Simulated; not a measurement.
# InSe: vibrational, elastic and dielectric response, part 2 of 3

This session takes InSe and sets out to relax to small forces and stress, compute the phonons at Γ and, if it has a gap, its response to an electric field, read the electric field gradients at the nuclei and get the elastic tensor.

DFT PBE, scalar-relativistic, plane waves, PAW. Earlier steps stand in the parts before.

## 3. Phonons at the zone centre

File input.yaml:

```yaml
crystal:
  lattice:
    - [5.7208596052, -2.0602950962, -0.14201963]
    - [5.7208596052, 2.0602950962, -0.14201963]
    - [-1.6634941271, 0.0, 5.6048568891]
  atoms:
    - { symbol: In, position: [0.8878446834, 0.8878446834, 0.0534859161] }
    - { symbol: In, position: [0.1121553166, 0.1121553166, 0.9465140839] }
    - { symbol: Se, position: [0.6672450875, 0.6672450875, 0.7014501782] }
    - { symbol: Se, position: [0.3327549125, 0.3327549125, 0.2985498218] }
basis:
  ecutwfc: 420
kpoints:
  mp_grid: { grid: [8, 8, 6] }
hamiltonian:
  xc: pbe
scf:
  occupations: { method: fixed }
output:
  eigenvalues: true
phonons:
  method: dfpt
  dielectric: true
  rigid_motions: translations
  raman: true
  eigenvectors: true
```

Command:

```bash
dft run input.yaml --threads 1 --pin off --max-ram 3072MiB --backend cpu --events-out ev --progress --plain --runs-dir out
```

The program printed:

```text
Warning: RAYON_NUM_THREADS=1 ignored (pool sized by the plan → 1); use --threads N
Engine: dft, aarch64-unknown-linux-gnu
Pseudopotentials: kind: paw
Pseudopotential: In, paw, valence charge 13, recommended cutoff 420 eV (normal), In.paw
Pseudopotential: Se, paw, valence charge 16, recommended cutoff 420 eV (normal), Se.paw
Functional definition: PBE
  parameter kappa = 0.804
  parameter beta = 0.06672455060314922
  exchange = pbe_x(kappa = kappa, mu = beta*pi^2/3)
  correlation = pbe_c(beta = beta)
Crystal: 4 atoms, lattice volume = 131.152 Å³
Basis set: ecut = 420 eV, 2545 PW (Γ), exchange–correlation on 90×90×80 points (8 copies of the dense FFT grid, shifted against one another)
Bands: 35, of which v1, the nominal top of the filled ones, is band 29 counted from 1 (28 counted from 0)
Symmetry: 4 space group operations
k-points: 196 of 384 (irreducible under 1 space group operation, time reversal used)
Non-local potential: In, projectors of the file, l = 0: 2, l = 1: 2, l = 2: 2, l = 3: 2
Non-local potential: Se, projectors of the file, l = 0: 2, l = 1: 2, l = 2: 3, l = 3: 1
PAW form: soft (Blöchl's): semilocal exchange-correlation on the pseudo side does not see the compensation charge
PAW one-centre angular grid: In, 590 points (default); XC on 64 Gauss nodes
PAW one-centre angular grid: Se, 590 points (default); XC on 64 Gauss nodes
Initial density: superposition of atomic densities (neutral atoms: chi_scale 0, normalization atom), corrected by the library's trained network
Initial wavefunctions: pseudopotential atomic-orbital guess
Functional: x = pbe(κ = 0.804, μ = 0.2195149727645171), c = pbe(β = 0.06672455060314922)
SCF iter   1: F=—  HF=-22135.814270 eV  |F-HF|=—  |Δ(HF+E_count)|=         —  Δρ=1.50e-3  dr2=3.11e-3  ethr=1.77e-3  ⟨swp⟩=5.0  Hψ=23239  notcnv=0  defer=775
preconditioner: auto → Resta (q_TF=auto, 2.381 Å⁻¹)  ε∞=3.1  [insulator: Δε(μ)=1.099 eV  Ē_g=13.745 eV  n_scr=36 (ndim 8)  ℏωp=20.0 eV  f_vac=0.168  ε∞_Penn≈3.1]
SCF iter   2: F=—  HF=-22135.811700 eV  |F-HF|=—  |Δ(HF+E_count)|=   2.57e-3  Δρ=8.12e-4  dr2=7.35e-4  ethr=5.36e-6  ⟨swp⟩=2.1  Hψ=12560  notcnv=0  defer=784
SCF iter   3: F=—  HF=-22135.811840 eV  |F-HF|=—  |Δ(HF+E_count)|=   1.41e-4  Δρ=2.78e-4  dr2=1.13e-4  ethr=1.27e-6  ⟨swp⟩=2.0  Hψ=10689  notcnv=0  defer=784
SCF iter   4: F=—  HF=-22135.811901 eV  |F-HF|=—  |Δ(HF+E_count)|=   6.11e-5  Δρ=8.44e-5  dr2=1.25e-5  ethr=1.94e-7  ⟨swp⟩=2.0  Hψ=8673  notcnv=0  defer=770
SCF iter   5: F=—  HF=-22135.811910 eV  |F-HF|=—  |Δ(HF+E_count)|=   8.69e-6  Δρ=2.66e-5  dr2=1.61e-6  ethr=2.15e-8  ⟨swp⟩=2.0  Hψ=10296  notcnv=0  defer=288
SCF iter   6: F=—  HF=-22135.811914 eV  |F-HF|=—  |Δ(HF+E_count)|=   4.04e-6  Δρ=1.01e-5  dr2=2.32e-7  ethr=2.78e-9  ⟨swp⟩=2.0  Hψ=12257  notcnv=0  defer=288
SCF iter   7: F=—  HF=-22135.811914 eV  |F-HF|=—  |Δ(HF+E_count)|=   1.89e-7  Δρ=5.66e-6  dr2=2.99e-8  ethr=3.99e-10  ⟨swp⟩=2.0  Hψ=12257  notcnv=0  defer=288
SCF iter   8: F=—  HF=-22135.811914 eV  |F-HF|=—  |Δ(HF+E_count)|=   3.09e-8  Δρ=7.55e-7  dr2=7.86e-10  ethr=5.15e-11  ⟨swp⟩=2.0  Hψ=11909  notcnv=0  defer=288
SCF iter   9: F=-22135.811914 eV  HF=-22135.811914 eV  |F-HF|=6.91e-11  |Δ(HF+E_count)|=   3.10e-9  Δρ=2.65e-7  dr2=8.16e-11  ethr=1.00e-12  ⟨swp⟩=12.9  Hψ=45587  notcnv=0
SCF 1 converged in 9 iterations: F = -22135.811914 eV  dr2 = 8.16e-11
NSCF: frozen V_eff on 3 k-points
DFPT response loops at Γ: preconditioner auto → none (the input reference at scf.mixing.eps_inf says where Resta's filter doesn't serve); β = 0.50; Broyden in place of MSR1
the run's response loops start from zero, take more passes and end by a threshold: the memory limit or budget leaves too little room for the subspace of the ground state's own states beside the solves, or none could be made (phonons.method)
WARN: phonons.raman: not made: the Raman tensors are formed inside the basis in which the response to a homogeneous field is solved, and the run solved that on kpoints.mp_grid: the run's memory limit does not hold the making of the basis. The run goes on to what it still can, and will not end as completed
WARN: field response: the 8×8×6 k-mesh looks too coarse for the field response at k = (0.3750, 0.3750, -0.1667), direct gap 1.242 eV: take ε∞, Z* and everything formed from them as unconverged in the mesh. The response there varies over an interband length of 2.87 Å as this mesh's differences read it, which a coarse mesh reads short; the mesh's real-space period, 35.1 Å, is under 14 times that, 40.2 Å: for the points inside a basis there was no room: the run's memory limit does not hold the making of the basis; else type a denser kpoints.mp_grid, and compare
```

Run time: 19 min. Hardware: 1 thread of Arm Neoverse V2, shared host.

It was stopped at the time limit.

## 4. Electric field gradients at the nuclei

input.yaml: that of step 3 with these lines changed.

```diff
@@ -19,8 +19,11 @@
 output:
+  forces: true
+  stress: true
   eigenvalues: true
-phonons:
-  method: dfpt
-  dielectric: true
-  rigid_motions: translations
-  raman: true
-  eigenvectors: true
+  efg: {}
+checkpoint:
+  read: start.run
+  write: ck
+  compress: false
+  write_wavefunctions: false
+  write_every: 100000
```

Command:

```bash
dft run input.yaml --threads 1 --pin off --max-ram 3072MiB --backend cpu --events-out ev --progress --plain --runs-dir out
```

The program printed (excerpt; [...] marks lines left out):

```text
Warning: RAYON_NUM_THREADS=1 ignored (pool sized by the plan → 1); use --threads N
In: output.efg is read without spin–orbit coupling, which moves field gradients at and beside such atoms by some per cent and up to a factor of two; PAW files take it under magnetization.noncollinear and magnetization.spin_orbit
[...]
[... 2 set-up lines as earlier in the session ...]
[...]
            electrostatic potential = -7934.437075 V   contact ρ = none
  atom   2  In V_zz =   -12.331088   η = 0.3723   by run symmetry: allowed
            electrostatic potential = -7934.437075 V   contact ρ = none
  atom   3  Se V_zz =    -6.344549   η = 0.3053   by run symmetry: allowed
            electrostatic potential = -4708.563648 V   contact ρ = none
  atom   4  Se V_zz =    -6.344549   η = 0.3053   by run symmetry: allowed
            electrostatic potential = -4708.563648 V   contact ρ = none
--- Band table (eV; the first three rows and the last of 114) ---
[...]
```

Wall time 23 s (1 thread of Arm Neoverse V2, shared host); peak memory 0.64 GiB.

Field gradients at the distinct sites:

```csv
atom,V_zz (10²¹ V/m²),η
In1,-12.33,0.37
Se3,-6.34,0.31
```

[end of part 2 of 3]
